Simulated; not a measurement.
# Ta2O5: one candidate structure, part 3 of 3

Where does Ta2O5 go from the start given, structure reported for this formula (Pccm, No. 49)?

DFT r2SCAN, scalar-relativistic, plane waves, PAW.

## 4. Relaxing cell and atoms

Input file input.yaml:

```yaml
crystal:
  lattice:
    - [3.6656833867, 0.0, 0.0]
    - [0.0, 3.8573895802, 0.0]
    - [0.0, 0.0, 6.4560846377]
  atoms:
    - { symbol: Ta, position: [0.5, 0.0, 0.5] }
    - { symbol: Ta, position: [0.0, 0.0, 0.0] }
    - { symbol: O, position: [0.0, 0.0, 0.3203453859] }
    - { symbol: O, position: [0.0, 0.0, 0.6796546141] }
    - { symbol: O, position: [0.5, 0.5, 0.5] }
    - { symbol: O, position: [0.5, 0.0, 0.0] }
    - { symbol: O, position: [0.0, 0.5, 0.0] }
basis:
  ecutwfc: 500
kpoints:
  mp_grid: { grid: [8, 8, 4] }
hamiltonian:
  xc: r2scan
scf:
  occupations: { method: gaussian, width: 0.02 }
output:
  forces: true
  stress: true
  eigenvalues: true
relax:
  adjacent_minimum: "off"
  f_tol: 0.01
  max_steps: 80
  cell: { stress_tol: 0.05 }
```

Launch:

```bash
$ dft run input.yaml --threads 1 --pin off --max-ram 3072MiB --backend cpu --events-out ev --progress --plain --runs-dir out
```

Log, cut to the lines that bear on the results:

```text
Warning: RAYON_NUM_THREADS=1 ignored (pool sized by the plan → 1); use --threads N
[...]
Pseudopotentials: kind: paw
Pseudopotential: Ta, paw, valence charge 13, recommended cutoff 500 eV (meta_gga), Ta.paw
Pseudopotential: O, paw, valence charge 6, recommended cutoff 500 eV (meta_gga), O.paw
Functional definition: r2SCAN
[...]
Crystal: 7 atoms, lattice volume = 91.289 Å³
[...]
  cell:  # Å, volume = 91.2888 Å³
    - [3.6656833867, 0.0, 0.0]
    - [0.0, 3.8573895802, 0.0]
    - [0.0, 0.0, 6.4560846377]
  atoms:
    - { symbol: Ta, position: [0.49999999999999994, 0.0, 0.5] }
    - { symbol: Ta, position: [0.0, 0.0, 0.0] }
    - { symbol: O, position: [0.0, 0.0, 0.3203453859] }
    - { symbol: O, position: [0.0, 0.0, 0.6796546141000002] }
    - { symbol: O, position: [0.49999999999999994, 0.5, 0.5] }
    - { symbol: O, position: [0.49999999999999994, 0.0, 0.0] }
    - { symbol: O, position: [0.0, 0.5, 0.0] }
```

It took 2.1 min on 1 thread of Arm Neoverse N1, shared host; peak memory 0.64 GiB.

The steps of the relaxation:

| step | energy from step 1 (eV/cell) | largest force component (eV/Å) | pressure (GPa) | volume (Å³) |
| --- | --- | --- | --- | --- |
| 1 | 0.0000 | 0.0027 | 0.01 | 91.29 |
| 2 | 0.0000 | 0.0027 | 0.01 | 91.29 |

Step 1 is the start. Step 2 repeats the geometry before it on a plane-wave basis chosen anew for that cell, so its energy need not be comparable with the rows above.

|  | before | after | change |
| --- | --- | --- | --- |
| a (Å) | 3.666 | 3.666 | 0.0 % |
| b (Å) | 3.857 | 3.857 | 0.0 % |
| c (Å) | 6.456 | 6.456 | 0.0 % |
| volume (Å³/atom) | 13.04 | 13.04 | 0.0 % |
| shortest distance (Å) | 1.833 | 1.833 | 0.0 % |
| space group (0.01 Å) | Pmmm | Pmmm | same |

Forces and stress were held to the start's 8 operations: a distortion of lower symmetry was not tested.

## 5. Variant: eigensolver.kind davidson

input.yaml, as its differences from that of step 4:

```diff
@@ -21,10 +21,6 @@
   occupations: { method: gaussian, width: 0.02 }
+  eigensolver: { kind: davidson }
 output:
   forces: true
+  eigenvalues: true
   stress: true
-  eigenvalues: true
-relax:
-  adjacent_minimum: "off"
-  f_tol: 0.01
-  max_steps: 80
-  cell: { stress_tol: 0.05 }
```

Launch:

```bash
$ dft run input.yaml --threads 1 --pin off --max-ram 3072MiB --backend cpu --events-out ev --progress --plain --runs-dir out
```

Log, cut to the lines that bear on the results:

```text
Warning: RAYON_NUM_THREADS=1 ignored (pool sized by the plan → 1); use --threads N
[...]
[... 4 set-up lines as earlier in the session ...]
[...]
Crystal: 7 atoms, lattice volume = 91.289 Å³
[...]
  atom   4  O     -0.00000000     0.00000000     0.00270715
  atom   5  O      0.00000000    -0.00000000     0.00000000
  atom   6  O     -0.00000000     0.00000000     0.00000000
  atom   7  O      0.00000000    -0.00000000     0.00000000
[...]
--- Stress (GPa, compression-positive) ---
        0.009602       0.000000       0.000000
        0.000000       0.000455       0.000000
        0.000000       0.000000       0.027879
  P = ⅓ Tr σ = 0.0126 GPa (0.126 kbar)
--- Band table (eV; the first three rows and the last of 75) ---
[...]
```

Wall time 86 s (1 thread of Arm Neoverse N1, shared host); peak memory 0.61 GiB.

| run | ending | energy change | pressure (GPa) | gap (eV) | force (eV/Å) | cycles | time |
| --- | --- | --- | --- | --- | --- | --- | --- |
| step 4 | converged | 0 | 0.0 | 0.64 | 0.00 | - | 2.1 min |
| variant | converged | 0.0 meV/atom | 0.0 | 0.64 | 0.00 | 9 | 86 s |

With the changed solver the energy agrees within 0.5 meV/atom.

## 6. Results

The summary covers parts 1 to 3. Changes of volume or cell count from the first structure of part 1.

Formation energies count from the elements, computed with the same settings in runs not shown here.

| quantity | value |
| --- | --- |
| cell | a = 3.666 Å, b = 3.857 Å, c = 6.456 Å, α = 90.00°, β = 90.00°, γ = 90.00° |
| space group | Pmmm (No. 47) |
| volume | 13.04 Å³/atom |
| gap on the mesh | 0.64 eV |
| formation energy from the elements | -2.750 eV/atom |

**Reading.** The structure ended in another space group than at the start: Pccm to Pmmm. With -2.75 eV/atom it lies under the elements, which doesn't yet make it stable against other compounds of them. Spin-orbit coupling is left out, which matters for the bands of Ta.

These are semilocal Kohn-Sham gaps, which aren't the measured quantity. Such gaps usually fall short of the measured ones.
